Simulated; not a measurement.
# HfN: stress in a strained cell

HfN is deformed so: zz strain of -2 %. What stress and forces result, by LAPW, PAW and all-electron datasets made for the crystal?

Program: an electronic-structure code. Level of theory: DFT PBE, scalar-relativistic. These are calculated values, not measurements.

### 1 The starting structure

It takes space group Fm-3m (No. 225, cubic). The conventional cell has a = 4.518 Å, b = 4.518 Å, c = 4.518 Å, α = 90.00°, β = 90.00°, γ = 90.00°. Hf (site symmetry m-3m) has 6 N at 2.26 Å as nearest neighbours. N (site symmetry m-3m) has 6 Hf at 2.26 Å as nearest neighbours.

As a file:

```
CELL_PARAMETERS angstrom
0.00000 2.25900 2.25900
2.25900 0.00000 2.25900
2.25900 2.25900 0.00000
ATOMIC_POSITIONS crystal
Hf 0.00000 0.00000 0.00000
N 0.50000 0.50000 0.50000
```

Atoms are numbered in the order of the input: Hf1, N2.

### 2 After the deformation

Space group Fm-3m before, I4/mmm after.

### 3 Full-potential LAPW

input.yaml reads:

```yaml
crystal:
  lattice:
    - [0.0, 2.259, 2.21382]
    - [2.259, 0.0, 2.21382]
    - [2.259, 2.259, 0.0]
  atoms:
    - { symbol: Hf, position: [0.0, 0.0, 0.0] }
    - { symbol: "N", position: [0.5, 0.5, 0.5] }
kpoints:
  mp_grid: { grid: [10, 10, 10] }
  band_path:
    path:
      - [0.0, 0.0, 0.0]
      - [0.0, 0.5, 0.5]
      - [0.25, 0.75, 0.5]
      - [0.0, 0.5, 0.0]
      - [0.0, 0.0, 0.0]
      - [0.5, 0.5, 0.0]
      - [0.3801541025, 0.6198458975, 0.0]
      - [-0.3801541025, 0.3801541025, 0.0]
      - [0.0, 0.0, 0.0]
    npoints: 5
scf:
  occupations: { method: fermi_dirac, width: 0.03 }
hamiltonian:
  xc: pbe
  pseudopotentials: { kind: all_electron, lapw: { basis_error: 0.001 } }
output:
  forces: true
  stress: true
  eigenvalues: true
```

The run is started by

```sh
$ dft run input.yaml --threads 1 --pin off --max-ram 3072MiB --backend cpu --events-out ev --progress --plain --runs-dir out
```

Output:

```text
LAPW: plane waves up to 9.699 Å⁻¹, error target 1.0e-3 eV per atom; small_component_spin mean_spin; N in spheres of 0.933 Å, 7 of its electrons in bands, Dirac shells []; Hf in spheres of 1.281 Å, 42 of its electrons in bands, Dirac shells []
Engine: dft
Pseudopotentials: kind: all_electron
Pseudopotential: Hf, LAPW, valence charge 42, Koelling and Harmon's equation, gaussian nucleus
Pseudopotential: N, LAPW, valence charge 7, Koelling and Harmon's equation, gaussian nucleus
Functional definition: PBE
  parameter kappa = 0.804
  parameter beta = 0.06672455060314922
  exchange = pbe_x(kappa = kappa, mu = beta*pi^2/3)
  correlation = pbe_c(beta = beta)
Crystal: 2 atoms, lattice volume = 22.595 Å³
Basis set: ecut = 358.4147268414042 eV, 331 PW (Γ), exchange–correlation at level 2
Bands: 30, of which v1, the nominal top of the filled ones, is band 25 counted from 1 (24 counted from 0)
Symmetry: 16 space group operations
Space group: I4/mmm (ITA 139), of the structure as read, at distance tolerance 2.8e-5 Å
k-points: 102 of 1000
Non-local potential: Hf, projectors of the file, none
Non-local potential: N, projectors of the file, none
Initial density: superposition of atomic densities (chi_scale 0.1, normalization cell, long waves kept (reshape's long-wave potential 0.00 eV rms))
Initial wavefunctions: plane waves of lowest kinetic energy (no species holds an atomic orbital)
Functional: x = pbe(κ = 0.804, μ = 0.2195149727645171), c = pbe(β = 0.06672455060314922)
iter 1 solved again at ethr=9.77e-3 eV; its pass at ethr=1.00e-1 eV (dr2=4.79e0 eV) is discarded
SCF iter   1: F=—  HF=-411745.620544 eV  |F-HF|=—  |Δ(HF+E_count)|=         —  Δρ=1.29e-1  dr2=4.79e0  ethr=9.77e-3  ⟨swp⟩=2.0  Hψ=19081  notcnv=0
preconditioner: auto → none  [insulator: Δε(μ)=0.078 eV  Ē_g=19.314 eV  σ=0.030 eV  W_gap=0.52  n_scr=14 (ndim 8)  ℏωp=42.1 eV  f_vac=0.000  D(μ)=0.30/eV (n_scr^D=0)  ε∞_Penn≈5.7]
SCF iter   2: F=—  HF=-411744.652406 eV  |F-HF|=—  |Δ(HF+E_count)|=   9.68e-1  Δρ=7.78e-2  dr2=1.50e0  ethr=9.77e-3  ⟨swp⟩=3.0  Hψ=9172  notcnv=0
iter 3 solved again at ethr=1.26e-4 eV; its pass at ethr=3.05e-3 eV (dr2=6.16e-2 eV) is discarded
SCF iter   3: F=—  HF=-411743.664931 eV  |F-HF|=—  |Δ(HF+E_count)|=   9.87e-1  Δρ=1.51e-2  dr2=6.17e-2  ethr=1.26e-4  ⟨swp⟩=2.0  Hψ=15835  notcnv=0
SCF iter   4: F=—  HF=-411743.661902 eV  |F-HF|=—  |Δ(HF+E_count)|=         —  Δρ=1.60e-3  dr2=3.74e-4  ethr=1.26e-4  ⟨swp⟩=2.0  Hψ=9680  notcnv=0
the basis was enlarged: its passes take 398.6 KiB over the memory plan, 1 of 1 planned eigensolver slots
SCF iter   5: F=—  HF=-411743.653950 eV  |F-HF|=—  |Δ(HF+E_count)|=   7.95e-3  Δρ=3.24e-3  dr2=3.15e-3  ethr=7.63e-7  ⟨swp⟩=3.0  Hψ=10144  notcnv=0
SCF iter   6: F=—  HF=-411743.652675 eV  |F-HF|=—  |Δ(HF+E_count)|=   1.28e-3  Δρ=2.81e-4  dr2=2.05e-5  ethr=7.63e-7  ⟨swp⟩=3.0  Hψ=9500  notcnv=0
SCF iter   7: F=—  HF=-411743.652676 eV  |F-HF|=—  |Δ(HF+E_count)|=   7.59e-7  Δρ=3.21e-5  dr2=7.36e-8  ethr=4.18e-8  ⟨swp⟩=2.0  Hψ=9138  notcnv=0
SCF iter   8: F=-411743.652676 eV  HF=-411743.652676 eV  |F-HF|=2.44e-9  |Δ(HF+E_count)|=   2.23e-7  Δρ=3.25e-6  dr2=7.61e-10  ethr=1.50e-10  ⟨swp⟩=3.0  Hψ=9614  notcnv=0
SCF 1 converged in 8 iterations: F = -411743.652676 eV  dr2 = 7.61e-10
NSCF: frozen V_eff on 41 k-points
SCF converged after 8 iterations
Free energy (F): -411743.652676 eV
Harris-Foulkes:  -411743.652676 eV  (|F-HF|=2.44e-9)
Internal energy: -411743.650344 eV  (E = F + TS)
E sigma→0 (E₀):  -411743.651510 eV
Entropy (-TS):   -0.002331 eV (-1.166 meV/atom)
Fermi energy:    24.800468 eV
--- Per-component energies (eV) ---
  E_band       = -4364.781829
  E_kinetic    = 457972.647095
  E_xc         = -8606.023692
  E_electrostatic = -861110.273747  (all electrons and nuclei)
  E_smearing   = -0.002331  (= −TS)
  E_closure    = 0.000000  (closes the sum)
  E_atoms      = -411724.663545  (free atoms, spherical and without spin; not in F)
  Σ components = -411743.652676   (vs F -411743.652676, Δ=0.00e0)
  Basis errors (estimates in eV, not in F): energy 3.4e-4 per atom: plane waves 3.0e-4 (1.7e-4 summed), levels above the bands 1.1e-134, relativity 6.5e-8, radial functions 3.2e-5, core shells 8.1e-7; eigenvalues (radial functions only) 9.0e-6; not estimated: angular momenta, meshes, grids; target (lapw.basis_error) 1.0e-3; muffin-tin radii N 0.933 Å, Hf 1.281 Å
--- Forces (eV/Å), atoms counted from 1 ---
  atom   1  Hf    -0.00000000     0.00000000     0.00000000
  atom   2  N      0.00000000     0.00000000    -0.00000000
  max |Σ_I F_I| component: 2.37e-30 eV/Å
--- Stress (GPa, compression-positive) ---
        8.395249       0.000000       0.000000
        0.000000       8.395249       0.000000
        0.000000       0.000000      18.617189
  P = ⅓ Tr σ = 11.8026 GPa (118.026 kbar)
--- Band table (eV; the first three rows and the last of 102) ---
  k-point 0: bands = ["-352.9969", "-349.3756", "-349.3756", "-349.3638", "-177.2455", "-177.2426", "-177.2331", "-177.2331", "-177.2325", "-37.9219", "-6.3231", "-6.3231", "-6.3032", "7.1010", "12.1358", "12.1358", "12.1460", "12.1757", "12.2817", "12.2817", "12.2840", "21.7531", "21.7531", "21.8682", "24.2966", "24.2966", "24.5241", "26.4021", "26.5939", "27.2149"]
  k-point 1: bands = ["-352.9969", "-349.3756", "-349.3756", "-349.3638", "-177.2455", "-177.2426", "-177.2331", "-177.2331", "-177.2325", "-37.9155", "-6.4259", "-6.3335", "-6.3168", "7.3339", "12.1396", "12.1448", "12.1534", "12.1810", "12.2746", "12.2752", "12.2830", "20.8437", "21.1745", "21.2597", "24.5927", "24.6529", "24.8062", "27.1393", "27.3453", "27.9481"]
  k-point 2: bands = ["-352.9969", "-349.3756", "-349.3756", "-349.3638", "-177.2455", "-177.2426", "-177.2331", "-177.2331", "-177.2325", "-37.8987", "-6.6993", "-6.3604", "-6.3367", "7.9531", "12.1551", "12.1693", "12.1768", "12.1964", "12.2558", "12.2573", "12.2837", "19.1503", "20.1318", "20.1961", "25.0425", "25.5225", "25.5857", "28.6707", "29.0307", "29.5925"]
  k-point 101: bands = ["-352.9969", "-349.3756", "-349.3756", "-349.3638", "-177.2455", "-177.2426", "-177.2331", "-177.2331", "-177.2325", "-37.8284", "-7.1627", "-6.6755", "-6.6755", "8.1855", "12.1835", "12.1835", "12.2047", "12.2383", "12.2469", "12.2469", "12.2611", "19.4593", "20.7910", "21.0263", "21.0263", "28.9491", "30.4189", "30.4189", "30.5442", "33.1663"]
```

Wall time 14 s (1 thread of Intel Xeon 6975P-C (Granite Rapids), shared host); peak memory 0.49 GiB.

In short: pressure 11.80 GPa; no gap.

### 4 PAW with frozen cores

input.yaml reads:

```yaml
crystal:
  lattice:
    - [0.0, 2.259, 2.21382]
    - [2.259, 0.0, 2.21382]
    - [2.259, 2.259, 0.0]
  atoms:
    - { symbol: Hf, position: [0.0, 0.0, 0.0] }
    - { symbol: "N", position: [0.5, 0.5, 0.5] }
kpoints:
  mp_grid: { grid: [10, 10, 10] }
scf:
  occupations: { method: fermi_dirac, width: 0.03 }
hamiltonian:
  xc: pbe
  pseudopotentials: { kind: paw }
output:
  forces: true
  stress: true
  eigenvalues: true
  efg: { contact_densities: true }
```

The run is started by

```sh
$ dft run input.yaml --threads 1 --pin off --max-ram 3072MiB --backend cpu --events-out ev --progress --plain --runs-dir out
```

Output:

```text
Hf: output.efg is read without spin–orbit coupling, which moves field gradients at and beside such atoms by some per cent and up to a factor of two; PAW files take it under magnetization.noncollinear and magnetization.spin_orbit
[... 1 set-up line as earlier in the session ...]
Pseudopotentials: kind: paw
Pseudopotential: Hf, paw, valence charge 26, recommended cutoff 420 eV (normal)
Pseudopotential: N, paw, valence charge 5, recommended cutoff 420 eV (normal)
[... 5 set-up lines as earlier in the session ...]
Crystal: 2 atoms, lattice volume = 22.595 Å³
Basis set: ecut = 420 eV, 443 PW (Γ), exchange–correlation on 48×48×48 points (8 copies of the dense FFT grid, shifted against one another)
Bands: 20, of which v1, the nominal top of the filled ones, is band 16 counted from 1 (15 counted from 0)
[... 2 set-up lines as earlier in the session ...]
k-points: 102 of 1000
Non-local potential: Hf, projectors of the file, l = 0: 3, l = 1: 2, l = 2: 2, l = 3: 3
Non-local potential: N, projectors of the file, l = 0: 2, l = 1: 2, l = 2: 1
PAW form: soft (Blöchl's): semilocal exchange-correlation on the pseudo side does not see the compensation charge
PAW one-centre angular grid: Hf, 590 points (default); XC on 64 Gauss nodes
PAW one-centre angular grid: N, 110 points (default); XC on 64 Gauss nodes
Initial density: superposition of atomic densities (neutral atoms: chi_scale 0, normalization atom), corrected by the library's trained network
Initial wavefunctions: pseudopotential atomic-orbital guess
[... 1 set-up line as earlier in the session ...]
SCF iter   1: F=—  HF=-16108.642600 eV  |F-HF|=—  |Δ(HF+E_count)|=         —  Δρ=4.86e-3  dr2=6.34e-3  ethr=1.77e-3  ⟨swp⟩=5.5  Hψ=8707  notcnv=0
preconditioner: auto → Kerker (q_TF=auto, 2.876 Å⁻¹)  [metal: Δε(μ)=0.020 eV  Ē_g=19.121 eV  σ=0.030 eV  W_gap=0.17  n_scr=14 (ndim 8)  ℏωp=42.1 eV  f_vac=0.000  D(μ)=0.82/eV (n_scr^D=8)]
SCF iter   2: F=—  HF=-16108.640934 eV  |F-HF|=—  |Δ(HF+E_count)|=   1.67e-3  Δρ=1.35e-3  dr2=3.34e-4  ethr=2.04e-5  ⟨swp⟩=2.0  Hψ=3506  notcnv=0  defer=23
SCF iter   3: F=—  HF=-16108.640805 eV  |F-HF|=—  |Δ(HF+E_count)|=   1.29e-4  Δρ=6.99e-4  dr2=6.75e-5  ethr=1.08e-6  ⟨swp⟩=2.0  Hψ=2969  notcnv=0  defer=23
SCF iter   4: F=—  HF=-16108.640779 eV  |F-HF|=—  |Δ(HF+E_count)|=   2.57e-5  Δρ=3.37e-4  dr2=1.13e-5  ethr=2.18e-7  ⟨swp⟩=2.0  Hψ=3589  notcnv=0  defer=23
SCF iter   5: F=—  HF=-16108.640772 eV  |F-HF|=—  |Δ(HF+E_count)|=   7.81e-6  Δρ=6.46e-5  dr2=4.59e-7  ethr=3.65e-8  ⟨swp⟩=2.9  Hψ=4253  notcnv=0  defer=23
SCF iter   6: F=-16108.640771 eV  HF=-16108.640771 eV  |F-HF|=3.67e-9  |Δ(HF+E_count)|=   1.76e-7  Δρ=1.00e-5  dr2=1.63e-8  ethr=3.23e-10  ⟨swp⟩=6.1  Hψ=9386  notcnv=0
SCF 1 converged in 6 iterations: F = -16108.640771 eV  dr2 = 1.63e-8
SCF converged after 6 iterations
Free energy (F): -16108.640771 eV
Harris-Foulkes:  -16108.640771 eV  (|F-HF|=3.67e-9)
Internal energy: -16108.638442 eV  (E = F + TS)
E sigma→0 (E₀):  -16108.639607 eV
Entropy (-TS):   -0.002329 eV (-1.165 meV/atom)
Fermi energy:    24.438907 eV
--- Per-component energies (eV) ---
  E_band       = 198.634762
  E_kinetic    = 559.051330
  E_local      = -4662.776444  (includes V_loc(G=0)·N_el)
  E_nonlocal   = -1198.138618
  E_hartree    = 2221.430090
  E_xc         = -362.371384
  E_vxc        = -345.816771  (∫ρ·V_xc dr)
  E_paw        = -7055.240277  (= ΣΔE_a)
  E_vpaw       = 1403.455375  (= ΣTr[D̂ρ^β])
  E_aug_tail   = 0.000096  (compensation charges beyond the density's cutoff)
  E_ewald      = -5610.593235
  E_smearing   = -0.002329  (= −TS)
  E_closure    = 0.000000  (closes the sum)
  Σ components = -16108.640771   (vs F -16108.640771, Δ=0.00e0)
--- Forces (eV/Å), atoms counted from 1 ---
  atom   1  Hf    -0.00000000     0.00000000     0.00000000
  atom   2  N      0.00000000     0.00000000     0.00000000
  max |Σ_I F_I| component: 6.21e-30 eV/Å
--- Stress (GPa, compression-positive) ---
        8.327643       0.000000       0.000000
        0.000000       8.327643       0.000000
        0.000000      -0.000000      18.544488
  P = ⅓ Tr σ = 11.7333 GPa (117.333 kbar)
--- PAW observables at the nuclei: V_zz in 10²¹ V/m², potentials from the cell's mean, atoms counted from 1 ---
  atom   1  Hf V_zz =    -9.475079   η = 0.0000   by run symmetry: allowed
            electrostatic potential = -14187.436774 V   contact ρ = 7528542.653740 e/Å³
  atom   2  N  V_zz =    -0.720429   η = 0.0000   by run symmetry: allowed
            electrostatic potential = -528.762618 V   contact ρ = 1414.187217 e/Å³
--- Band table (eV; the first three rows and the last of 102) ---
  k-point 0: bands = ["-38.2849", "-6.6878", "-6.6878", "-6.6672", "6.7373", "11.7777", "11.7777", "11.7882", "11.8185", "11.9244", "11.9244", "11.9267", "21.3873", "21.3873", "21.5019", "23.9381", "23.9381", "24.1653", "26.0410", "26.2365"]
  k-point 1: bands = ["-38.2785", "-6.7904", "-6.6981", "-6.6810", "6.9702", "11.7816", "11.7867", "11.7957", "11.8238", "11.9173", "11.9179", "11.9256", "20.4784", "20.8097", "20.8951", "24.2324", "24.2938", "24.4466", "26.7781", "26.9870"]
  k-point 2: bands = ["-38.2616", "-7.0639", "-6.7249", "-6.7007", "7.5893", "11.7970", "11.8114", "11.8191", "11.8392", "11.8984", "11.9000", "11.9264", "18.7853", "19.7683", "19.8330", "24.6795", "25.1619", "25.2249", "28.3099", "28.6711"]
  k-point 101: bands = ["-38.1912", "-7.5264", "-7.0400", "-7.0400", "7.8226", "11.8256", "11.8256", "11.8472", "11.8806", "11.8894", "11.8894", "11.9041", "19.0979", "20.4321", "20.6616", "20.6616", "28.5905", "30.0560", "30.0560", "30.1791"]
```

It took 2.5 s on 1 thread of Intel Xeon 6975P-C (Granite Rapids), shared host; peak memory 0.44 GiB.

This run gives: pressure 11.73 GPa; no gap; Vzz Hf1 -9.48 (η = 0.00), N2 -0.72 (η = 0.00) (10²¹ V/m²).

(Continued in part 2 of 2.)
